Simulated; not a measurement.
# GaPt3: one candidate structure, part 3 of 4

Where does GaPt3 go from the start given, structure listed in a database for this formula (Fmmm, No. 69)?

DFT PBE, scalar-relativistic, plane waves, PAW.

### 4 Relaxing cell and atoms

Input file input.yaml:

```yaml
crystal:
  lattice:
    - [-2.7795634758, 2.7795634758, 3.9804375885]
    - [2.7795634758, -2.7795634758, 3.9804375885]
    - [2.7795634758, 2.7795634758, -3.9804375885]
  atoms:
    - { symbol: Ga, position: [0.25, 0.75, 0.5] }
    - { symbol: Ga, position: [0.75, 0.25, 0.5] }
    - { symbol: Pt, position: [0.2901095301, 0.2098904699, 0.5] }
    - { symbol: Pt, position: [0.2098904699, 0.7098904699, 0.9197809398] }
    - { symbol: Pt, position: [0.7901095301, 0.2901095301, 0.0802190602] }
    - { symbol: Pt, position: [0.7098904699, 0.7901095301, 0.5] }
    - { symbol: Pt, position: [0.25, 0.25, 0.0] }
    - { symbol: Pt, position: [0.75, 0.75, 0.0] }
basis:
  ecutwfc: 420
kpoints:
  mp_grid: { grid: [10, 10, 10] }
hamiltonian:
  xc: pbe
scf:
  occupations: { method: gaussian, width: 0.1 }
output:
  forces: true
  stress: true
  eigenvalues: true
relax:
  adjacent_minimum: "off"
  f_tol: 0.01
  max_steps: 80
  cell: { stress_tol: 0.05 }
```

Run with:

```console
$ dft run input.yaml --threads 1 --pin off --max-ram 2560MiB --backend cpu --events-out ev --progress --plain --runs-dir out
```

What it wrote:

```text
Warning: RAYON_NUM_THREADS=1 ignored (pool sized by the plan → 1); use --threads N
Engine: dft, x86_64-unknown-linux-gnu
Pseudopotentials: kind: paw
Pseudopotential: Ga, paw, valence charge 13, recommended cutoff 420 eV (normal), Ga.paw
Pseudopotential: Pt, paw, valence charge 18, recommended cutoff 420 eV (normal), Pt.paw
Functional definition: PBE
  parameter kappa = 0.804
  parameter beta = 0.06672455060314922
  exchange = pbe_x(kappa = kappa, mu = beta*pi^2/3)
  correlation = pbe_c(beta = beta)
Crystal: 8 atoms, lattice volume = 123.011 Å³
Basis set: ecut = 420 eV, 2429 PW (Γ), exchange–correlation on 80×80×80 points (8 copies of the dense FFT grid, shifted against one another)
Bands: 81, of which v1, the nominal top of the filled ones, is band 67 counted from 1 (66 counted from 0)
Symmetry: 16 space group operations
Space group: I4/mcm (ITA 140), of the structure as read, at distance tolerance 5.0e-5 Å
k-points: 102 of 1000
Non-local potential: Ga, projectors of the file, l = 0: 2, l = 1: 2, l = 2: 3, l = 3: 1
Non-local potential: Pt, projectors of the file, l = 0: 3, l = 1: 2, l = 2: 2, l = 3: 1
PAW form: soft (Blöchl's): semilocal exchange-correlation on the pseudo side does not see the compensation charge
PAW one-centre angular grid: Ga, 590 points (default); XC on 64 Gauss nodes
PAW one-centre angular grid: Pt, 590 points (default); XC on 64 Gauss nodes
Initial density: superposition of atomic densities (neutral atoms: chi_scale 0, normalization atom), corrected by the library's trained network
Initial wavefunctions: pseudopotential atomic-orbital guess
Functional: x = pbe(κ = 0.804, μ = 0.2195149727645171), c = pbe(β = 0.06672455060314922)
SCF iter   1: F=—  HF=-82707.687238 eV  |F-HF|=—  |Δ(HF+E_count)|=         —  Δρ=6.37e-3  dr2=3.90e-2  ethr=1.77e-3  ⟨swp⟩=5.0  Hψ=26484  notcnv=0  defer=328
preconditioner: auto → Kerker (q_TF=auto, 2.767 Å⁻¹)  [metal: Δε(μ)=0.013 eV  Ē_g=11.254 eV  σ=0.100 eV  W_gap=0.07  n_scr=58 (ndim 8)  ℏωp=31.0 eV  f_vac=0.000  D(μ)=4.99/eV (n_scr^D=50)]
SCF iter   2: F=—  HF=-82707.689963 eV  |F-HF|=—  |Δ(HF+E_count)|=   2.72e-3  Δρ=3.41e-3  dr2=1.18e-2  ethr=2.91e-5  ⟨swp⟩=1.9  Hψ=11807  notcnv=0  defer=338
SCF iter   3: F=—  HF=-82707.689440 eV  |F-HF|=—  |Δ(HF+E_count)|=   5.23e-4  Δρ=5.71e-4  dr2=5.25e-4  ethr=8.78e-6  ⟨swp⟩=2.1  Hψ=10973  notcnv=0  defer=338
SCF iter   4: F=—  HF=-82707.689297 eV  |F-HF|=—  |Δ(HF+E_count)|=   1.44e-4  Δρ=2.97e-4  dr2=8.90e-5  ethr=3.91e-7  ⟨swp⟩=2.0  Hψ=11440  notcnv=0  defer=338
SCF iter   5: F=—  HF=-82707.689262 eV  |F-HF|=—  |Δ(HF+E_count)|=   3.44e-5  Δρ=8.40e-5  dr2=1.51e-5  ethr=6.64e-8  ⟨swp⟩=2.3  Hψ=10413  notcnv=0  defer=338
SCF iter   6: F=—  HF=-82707.689259 eV  |F-HF|=—  |Δ(HF+E_count)|=   3.32e-6  Δρ=2.33e-5  dr2=5.45e-7  ethr=1.13e-8  ⟨swp⟩=2.0  Hψ=11611  notcnv=0  defer=338
SCF iter   7: F=-82707.689259 eV  HF=-82707.689259 eV  |F-HF|=1.05e-8  |Δ(HF+E_count)|=   2.32e-8  Δρ=4.50e-6  dr2=2.51e-8  ethr=7.46e-11  ⟨swp⟩=8.4  Hψ=37196  notcnv=0
SCF 1 converged in 7 iterations: F = -82707.689259 eV  dr2 = 2.51e-8
relax step   1: F+E_penalty+E_count = -82707.68925878 eV  Δ(F+E_penalty+E_count) = +0.000e0 eV  max|allowed force component| = 9.282e-5 eV/Å  Δτ_max = 0.0000 Å  P = -0.243 GPa  Ω = 123.011 Å³  (7 SCF iters, dr2 threshold 1.00e-7 eV, accepted)
Crystal: 8 atoms, lattice volume = 122.608 Å³
Initial density: handed on by an earlier stage of this run
Initial wavefunctions: those handed on with the density
iter 1 solved again at ethr=5.70e-7 eV; its pass at ethr=3.10e-3 eV (dr2=7.64e-4 eV) is discarded
SCF iter   1: F=—  HF=-82707.690352 eV  |F-HF|=—  |Δ(HF+E_count)|=         —  Δρ=6.91e-4  dr2=3.41e-4  ethr=5.70e-7  ⟨swp⟩=3.0  Hψ=34135  notcnv=0
preconditioner: auto → Kerker (q_TF=auto, 2.769 Å⁻¹)  [metal: Δε(μ)=0.010 eV  Ē_g=11.267 eV  σ=0.100 eV  W_gap=0.06  n_scr=58 (ndim 8)  ℏωp=31.1 eV  f_vac=0.000  D(μ)=5.01/eV (n_scr^D=50)]
SCF iter   2: F=—  HF=-82707.690300 eV  |F-HF|=—  |Δ(HF+E_count)|=   5.23e-5  Δρ=3.73e-4  dr2=1.04e-4  ethr=2.55e-7  ⟨swp⟩=1.0  Hψ=8262  notcnv=0
SCF iter   3: F=—  HF=-82707.690283 eV  |F-HF|=—  |Δ(HF+E_count)|=   1.69e-5  Δρ=8.09e-5  dr2=9.49e-6  ethr=7.74e-8  ⟨swp⟩=2.7  Hψ=12145  notcnv=0
SCF iter   4: F=—  HF=-82707.690277 eV  |F-HF|=—  |Δ(HF+E_count)|=   5.16e-6  Δρ=3.33e-5  dr2=1.64e-6  ethr=7.08e-9  ⟨swp⟩=2.0  Hψ=10357  notcnv=0
iter 5 did not close the SCF: its close was put off for the readings that it lacked (scf_convergence_deferred on its scf_iter line)
SCF iter   5: F=-82707.690277 eV  HF=-82707.690277 eV  |F-HF|=7.81e-8  |Δ(HF+E_count)|=   3.31e-7  Δρ=1.07e-5  dr2=1.43e-7  ethr=1.23e-9  ⟨swp⟩=2.4  Hψ=11982  notcnv=0
SCF iter   6: F=-82707.690277 eV  HF=-82707.690277 eV  |F-HF|=5.47e-9  |Δ(HF+E_count)|=   3.17e-8  Δρ=2.38e-6  dr2=9.53e-9  ethr=1.07e-10  ⟨swp⟩=2.0  Hψ=26165  notcnv=0
SCF 2 converged in 6 iterations: F = -82707.690277 eV  dr2 = 9.53e-9
relax step   2: F+E_penalty+E_count = -82707.69027705 eV  Δ(F+E_penalty+E_count) = -1.018e-3 eV  max|allowed force component| = 4.558e-3 eV/Å  Δτ_max = 0.0013 Å  P = +0.413 GPa  Ω = 122.608 Å³  energy of the carried Pulay correction = +1.929e-4 eV  (6 SCF iters, dr2 threshold 5.11e-7 eV, accepted)
Crystal: 8 atoms, lattice volume = 122.864 Å³
iter 1 solved again at ethr=1.00e-7 eV; its pass at ethr=3.10e-3 eV (dr2=1.34e-4 eV) is discarded
SCF iter   1: F=—  HF=-82707.690556 eV  |F-HF|=—  |Δ(HF+E_count)|=         —  Δρ=4.13e-4  dr2=1.54e-4  ethr=1.00e-7  ⟨swp⟩=2.0  Hψ=31580  notcnv=0
preconditioner: auto → Kerker (q_TF=auto, 2.768 Å⁻¹)  [metal: Δε(μ)=0.010 eV  Ē_g=11.248 eV  σ=0.100 eV  W_gap=0.06  n_scr=58 (ndim 8)  ℏωp=31.1 eV  f_vac=0.000  D(μ)=5.04/eV (n_scr^D=50)]
SCF iter   2: F=—  HF=-82707.690531 eV  |F-HF|=—  |Δ(HF+E_count)|=   2.47e-5  Δρ=2.27e-4  dr2=4.60e-5  ethr=1.00e-7  ⟨swp⟩=1.0  Hψ=8262  notcnv=0
SCF iter   3: F=—  HF=-82707.690522 eV  |F-HF|=—  |Δ(HF+E_count)|=   9.65e-6  Δρ=5.36e-5  dr2=3.44e-6  ethr=3.43e-8  ⟨swp⟩=2.0  Hψ=12563  notcnv=0
iter 4 did not close the SCF: its close was put off for the readings that it lacked (scf_convergence_deferred on its scf_iter line)
SCF iter   4: F=-82707.690519 eV  HF=-82707.690519 eV  |F-HF|=1.56e-7  |Δ(HF+E_count)|=   2.30e-6  Δρ=1.81e-5  dr2=3.94e-7  ethr=2.57e-9  ⟨swp⟩=2.1  Hψ=11658  notcnv=0
iter 5 did not close the SCF: its close was put off for the readings that it lacked (scf_convergence_deferred on its scf_iter line)
SCF iter   5: F=-82707.690519 eV  HF=-82707.690519 eV  |F-HF|=2.21e-8  |Δ(HF+E_count)|=   1.35e-8  Δρ=6.74e-6  dr2=4.61e-8  ethr=2.94e-10  ⟨swp⟩=2.2  Hψ=11726  notcnv=0
SCF iter   6: F=-82707.690519 eV  HF=-82707.690519 eV  |F-HF|=3.06e-9  |Δ(HF+E_count)|=   8.41e-9  Δρ=1.53e-6  dr2=4.37e-9  ethr=3.44e-11  ⟨swp⟩=2.0  Hψ=24761  notcnv=0
SCF 3 converged in 6 iterations: F = -82707.690519 eV  dr2 = 4.37e-9
relax step   3: F+E_penalty+E_count = -82707.69051924 eV  Δ(F+E_penalty+E_count) = -2.422e-4 eV  max|allowed force component| = 3.530e-3 eV/Å  Δτ_max = 0.0027 Å  P = -0.025 GPa  Ω = 122.864 Å³  energy of the carried Pulay correction = +6.078e-5 eV  (6 SCF iters, dr2 threshold 4.88e-7 eV, accepted)
Initial wavefunctions: pseudopotential atomic-orbital guess (no wavefunctions were taken with the density)
iter 1 solved again at ethr=2.37e-8 eV; its pass at ethr=3.10e-3 eV (dr2=3.17e-5 eV) is discarded
SCF iter   1: F=—  HF=-82707.690423 eV  |F-HF|=—  |Δ(HF+E_count)|=         —  Δρ=9.64e-5  dr2=2.66e-7  ethr=2.37e-8  ⟨swp⟩=3.3  Hψ=49838  notcnv=0
preconditioner: auto → Kerker (q_TF=auto, 2.768 Å⁻¹)  [metal: Δε(μ)=0.010 eV  Ē_g=11.249 eV  σ=0.100 eV  W_gap=0.06  n_scr=58 (ndim 8)  ℏωp=31.1 eV  f_vac=0.000  D(μ)=5.04/eV (n_scr^D=50)]
SCF iter   2: F=—  HF=-82707.690447 eV  |F-HF|=—  |Δ(HF+E_count)|=   2.37e-5  Δρ=4.90e-5  dr2=6.93e-8  ethr=1.99e-10  ⟨swp⟩=2.0  Hψ=9633  notcnv=0
SCF iter   3: F=—  HF=-82707.690455 eV  |F-HF|=—  |Δ(HF+E_count)|=   7.57e-6  Δρ=1.01e-6  dr2=5.87e-10  ethr=5.17e-11  ⟨swp⟩=1.0  Hψ=8262  notcnv=0
SCF iter   4: F=—  HF=-82707.690455 eV  |F-HF|=—  |Δ(HF+E_count)|=   1.12e-9  Δρ=4.67e-7  dr2=3.86e-10  ethr=1.00e-12  ⟨swp⟩=2.0  Hψ=9626  notcnv=0
SCF iter   5: F=—  HF=-82707.690455 eV  |F-HF|=—  |Δ(HF+E_count)|=  8.73e-11  Δρ=1.86e-7  dr2=9.46e-11  ethr=1.00e-12  ⟨swp⟩=2.0  Hψ=9198  notcnv=0
iter 6 did not close the SCF: its close was put off for the readings that it lacked (scf_convergence_deferred on its scf_iter line)
SCF iter   6: F=-82707.690455 eV  HF=-82707.690455 eV  |F-HF|=1.46e-11  |Δ(HF+E_count)|=  1.46e-11  Δρ=5.75e-8  dr2=9.27e-12  ethr=1.00e-12  ⟨swp⟩=1.0  Hψ=8262  notcnv=0
iter 7 did not close the SCF: its close was put off for the readings that it lacked (scf_convergence_deferred on its scf_iter line)
SCF iter   7: F=-82707.690455 eV  HF=-82707.690455 eV  |F-HF|=1.46e-11  |Δ(HF+E_count)|=    0.00e0  Δρ=1.23e-8  dr2=2.37e-13  ethr=1.00e-12  ⟨swp⟩=1.0  Hψ=8262  notcnv=0
iter 8 did not close the SCF: its close was put off for the readings that it lacked (scf_convergence_deferred on its scf_iter line)
SCF iter   8: F=-82707.690455 eV  HF=-82707.690455 eV  |F-HF|=0.00e0  |Δ(HF+E_count)|=    0.00e0  Δρ=3.52e-9  dr2=1.33e-14  ethr=1.00e-12  ⟨swp⟩=1.0  Hψ=8262  notcnv=0
iter 9 did not close the SCF: its close was put off for the readings that it lacked (scf_convergence_deferred on its scf_iter line)
SCF iter   9: F=-82707.690455 eV  HF=-82707.690455 eV  |F-HF|=1.46e-11  |Δ(HF+E_count)|=  1.46e-11  Δρ=7.10e-10  dr2=5.86e-16  ethr=1.00e-12  ⟨swp⟩=1.0  Hψ=8262  notcnv=0
SCF iter  10: F=-82707.690455 eV  HF=-82707.690455 eV  |F-HF|=2.91e-11  |Δ(HF+E_count)|=    0.00e0  Δρ=2.59e-10  dr2=8.97e-17  ethr=1.00e-12  ⟨swp⟩=1.0  Hψ=16932  notcnv=0
SCF 4 converged in 10 iterations: F = -82707.690455 eV  dr2 = 8.97e-17
relax step   4: F+E_penalty+E_count = -82707.69045455 eV  Δ(F+E_penalty+E_count) = +6.469e-5 eV  max|allowed force component| = 3.537e-3 eV/Å  Δτ_max = 0.0000 Å  P = -0.025 GPa  Ω = 122.864 Å³  stress off target by 4.26e-2 GPa  SCF on the basis re-selected at this cell (its energy is not comparable with the rows above)  (10 SCF iters)
basis re-selected at this cell: Δ(F+E_penalty+E_count) = +6.469e-5 eV, ΔP = +0.000 GPa vs the last step (what re-selecting the basis moved, of the pressure what is left beyond the Pulay correction that the steps carried, after the strain that the cell walked since its last selection, with what the two solves' SCF thresholds leave and, on support functions, any second-order correction that the steps lacked; it is no measure of the basis error at this ecutwfc). This SCF's stress stands 4.26e-2 GPa from its target on what of the cell is left free (relax.cell.stress_tol is 5.00e-2 GPa) and its largest allowed force component is 3.54e-3 eV/Å (relax.f_tol is 1.00e-2 eV/Å): within both
SCF converged after 10 iterations
Free energy (F): -82707.690455 eV
Harris-Foulkes:  -82707.690455 eV  (|F-HF|=2.91e-11)
Internal energy: -82707.665248 eV  (E = F + TS)
E sigma→0 (E₀):  -82707.677851 eV
Entropy (-TS):   -0.025207 eV (-3.151 meV/atom)
Fermi energy:    20.057852 eV
--- Per-component energies (eV) ---
  E_band       = -904.484972
  E_kinetic    = 4059.909942
  E_local      = -12433.029731  (includes V_loc(G=0)·N_el)
  E_nonlocal   = 2050.945177
  E_hartree    = 4957.077177
  E_xc         = -1709.940450
  E_vxc        = -1934.776604  (∫ρ·V_xc dr)
  E_paw        = -60706.570079  (= ΣΔE_a)
  E_vpaw       = -2561.689092  (= ΣTr[D̂ρ^β])
  E_aug_tail   = 0.000983  (compensation charges beyond the density's cutoff)
  E_ewald      = -18926.058267
  E_smearing   = -0.025207  (= −TS)
  E_closure    = -0.000000  (closes the sum)
  Σ components = -82707.690455   (vs F -82707.690455, Δ=0.00e0)
--- Forces (eV/Å), atoms counted from 1 ---
  atom   1  Ga     0.00000000    -0.00000000     0.00000000
  atom   2  Ga     0.00000000     0.00000000     0.00000000
  atom   3  Pt    -0.00353696     0.00353696     0.00000000
  atom   4  Pt    -0.00353696    -0.00353696     0.00000000
  atom   5  Pt     0.00353696     0.00353696     0.00000000
  atom   6  Pt     0.00353696    -0.00353696    -0.00000000
  atom   7  Pt    -0.00000000    -0.00000000     0.00000000
  atom   8  Pt     0.00000000    -0.00000000     0.00000000
  max |Σ_I F_I| component: 6.07e-18 eV/Å
--- Stress (GPa, compression-positive) ---
       -0.016120       0.000000       0.000000
        0.000000      -0.016120      -0.000000
       -0.000000      -0.000000      -0.042623
  P = ⅓ Tr σ = -0.0250 GPa (-0.250 kbar)
--- Band table (eV; the first three rows and the last of 102) ---
  k-point 0: bands = ["-78.1654", "-78.1527", "-78.1527", "-78.1439", "-78.1158", "-78.1127", "-32.5985", "-32.5402", "-32.5074", "-32.5074", "-32.5018", "-32.5018", "-32.4814", "-32.4014", "-32.3296", "-32.3296", "-32.2734", "-32.2630", "-32.2630", "-32.2577", "-32.2575", "-32.2545", "-32.2391", "-32.2391", "5.3602", "5.3659", "5.3699", "5.3699", "5.3737", "5.3828", "5.3906", "5.3906", "5.4350", "5.4425", "9.3751", "11.8815", "13.3700", "14.1799", "14.2136", "14.2136", "14.7949", "14.7949", "14.8270", "14.9691", "15.2339", "16.3033", "16.3033", "16.6927", "17.7040", "17.7820", "17.7820", "17.8055", "17.8055", "17.8408", "17.8840", "17.9252", "18.1113", "18.1113", "18.2399", "18.6028", "18.9405", "19.1710", "19.4181", "19.4181", "19.7465", "19.8576", "20.3238", "20.6190", "20.6190", "21.3754", "21.4014", "21.4014", "22.0508", "24.1209", "24.3159", "24.5286", "24.5286", "26.8746", "27.4115", "29.5370", "29.5370"]
  k-point 1: bands = ["-78.1648", "-78.1527", "-78.1527", "-78.1444", "-78.1158", "-78.1128", "-32.5920", "-32.5365", "-32.5047", "-32.5030", "-32.5019", "-32.4965", "-32.4722", "-32.4024", "-32.3320", "-32.3309", "-32.2779", "-32.2681", "-32.2641", "-32.2637", "-32.2592", "-32.2561", "-32.2445", "-32.2416", "5.3644", "5.3697", "5.3707", "5.3723", "5.3781", "5.3852", "5.3912", "5.3924", "5.4348", "5.4410", "9.4945", "11.9417", "13.4125", "14.1607", "14.1985", "14.2929", "14.8333", "14.8485", "14.8584", "15.0140", "15.2013", "16.2564", "16.4069", "16.6622", "17.0989", "17.2878", "17.3323", "17.5444", "17.7014", "17.7492", "17.8495", "18.1928", "18.2414", "18.4330", "18.4481", "18.4748", "18.9647", "19.1105", "19.4172", "19.5231", "19.6922", "19.8154", "20.0679", "20.6665", "20.8368", "21.1050", "21.2678", "21.7088", "22.3805", "24.4674", "24.4737", "24.6574", "25.1112", "26.9090", "27.3411", "29.5548", "29.6050"]
  k-point 2: bands = ["-78.1631", "-78.1528", "-78.1527", "-78.1457", "-78.1158", "-78.1131", "-32.5733", "-32.5263", "-32.5022", "-32.4934", "-32.4907", "-32.4816", "-32.4492", "-32.4055", "-32.3401", "-32.3343", "-32.2922", "-32.2828", "-32.2827", "-32.2694", "-32.2610", "-32.2585", "-32.2585", "-32.2480", "5.3726", "5.3754", "5.3785", "5.3805", "5.3892", "5.3913", "5.3927", "5.3969", "5.4297", "5.4415", "9.8463", "12.1144", "13.5071", "14.1133", "14.2151", "14.5241", "14.6526", "14.9345", "14.9709", "15.1347", "15.2949", "16.1221", "16.4667", "16.6388", "16.6497", "16.7517", "16.8698", "17.0983", "17.1712", "17.5126", "17.6851", "17.9436", "18.3134", "18.4995", "18.5618", "18.7820", "18.8096", "19.0056", "19.1590", "19.2551", "19.3169", "19.6027", "20.1118", "20.3792", "20.9061", "21.0350", "22.2551", "22.4140", "23.1808", "24.3715", "25.0244", "25.1901", "26.3698", "27.0067", "27.8894", "29.3625", "29.4082"]
  k-point 101: bands = ["-78.1623", "-78.1527", "-78.1527", "-78.1439", "-78.1158", "-78.1158", "-32.4963", "-32.4818", "-32.4719", "-32.4719", "-32.4446", "-32.4244", "-32.4244", "-32.4031", "-32.3660", "-32.3575", "-32.3393", "-32.3393", "-32.3370", "-32.3370", "-32.2735", "-32.2687", "-32.2687", "-32.2515", "5.3702", "5.3850", "5.3920", "5.4092", "5.4092", "5.4093", "5.4093", "5.4128", "5.4159", "5.4451", "11.6810", "12.3775", "12.6158", "14.1035", "14.1035", "14.7594", "14.8601", "15.3130", "15.3130", "15.4928", "15.6309", "15.8240", "15.9061", "15.9061", "16.5471", "16.5471", "16.6884", "16.8844", "17.0027", "17.1892", "17.1892", "17.5438", "17.8859", "18.1054", "18.1712", "18.1725", "18.1725", "18.2128", "18.2128", "18.2156", "18.3074", "18.9158", "19.6848", "20.5009", "21.6095", "21.6095", "24.2045", "24.9155", "24.9155", "26.2371", "27.0513", "27.0513", "27.1966", "27.3311", "28.6430", "28.6430", "29.1416"]
--- Relaxed structure (3 steps of the walk, 3 accepted, 1 SCFs on fresh bases) ---
  F+E_penalty+E_count = -82707.69045455 eV   max|allowed force component| = 3.537e-3 eV/Å   (the final SCF, on the basis selected at the relaxed cell)
  cell:  # Å, volume = 122.8641 Å³
    - [-2.7722713093825266, 2.7722713093825266, 3.9966266879665304]
    - [2.7722713093825266, -2.7722713093825266, 3.9966266879665304]
    - [2.7722713093825266, 2.7722713093825266, -3.9966266879665304]
  atoms:
    - { symbol: Ga, position: [0.25, 0.75, 0.5] }
    - { symbol: Ga, position: [0.75, 0.25, 0.5] }
    - { symbol: Pt, position: [0.2906167178534839, 0.20938328214651614, 0.5] }
    - { symbol: Pt, position: [0.2093832821465162, 0.7093832821465162, 0.9187665642930325] }
    - { symbol: Pt, position: [0.790616717853484, 0.2906167178534839, 0.08123343570696767] }
    - { symbol: Pt, position: [0.7093832821465162, 0.790616717853484, 0.5] }
    - { symbol: Pt, position: [0.25, 0.25, -9.751550755406449e-21] }
    - { symbol: Pt, position: [0.75, 0.75, -9.751550755406452e-21] }
```

It took 2 min on 1 thread of Intel Xeon 6975P-C (Granite Rapids), shared host; peak memory 0.97 GiB.

Step by step:

| step | E - E(step 1) (eV/cell) | largest force component (eV/Å) | pressure (GPa) | volume (Å³) |
| --- | --- | --- | --- | --- |
| 1 | 0.0000 | 0.0001 | -0.24 | 123.01 |
| 2 | -0.0010 | 0.0046 | 0.41 | 122.61 |
| 3 | -0.0013 | 0.0035 | -0.03 | 122.86 |
| 4 | -0.0012 | 0.0035 | -0.02 | 122.86 |

Step 1 is the start. Step 4 repeats the geometry before it on a plane-wave basis chosen anew for that cell, so its energy need not be comparable with the rows above.

Lengths and angles in the start's conventional setting:

|  | before | after | change |
| --- | --- | --- | --- |
| a (Å) | 5.559 | 5.545 | -0.3 % |
| b (Å) | 5.559 | 5.545 | -0.3 % |
| c (Å) | 7.961 | 7.993 | +0.4 % |
| volume (Å³/atom) | 15.38 | 15.36 | -0.1 % |
| shortest distance (Å) | 2.585 | 2.586 | 0.0 % |
| space group (0.01 Å) | I4/mcm | I4/mcm | same |

Forces and stress were held to the start's 16 operations: a distortion of lower symmetry was not tested.

[end of part 3 of 4]
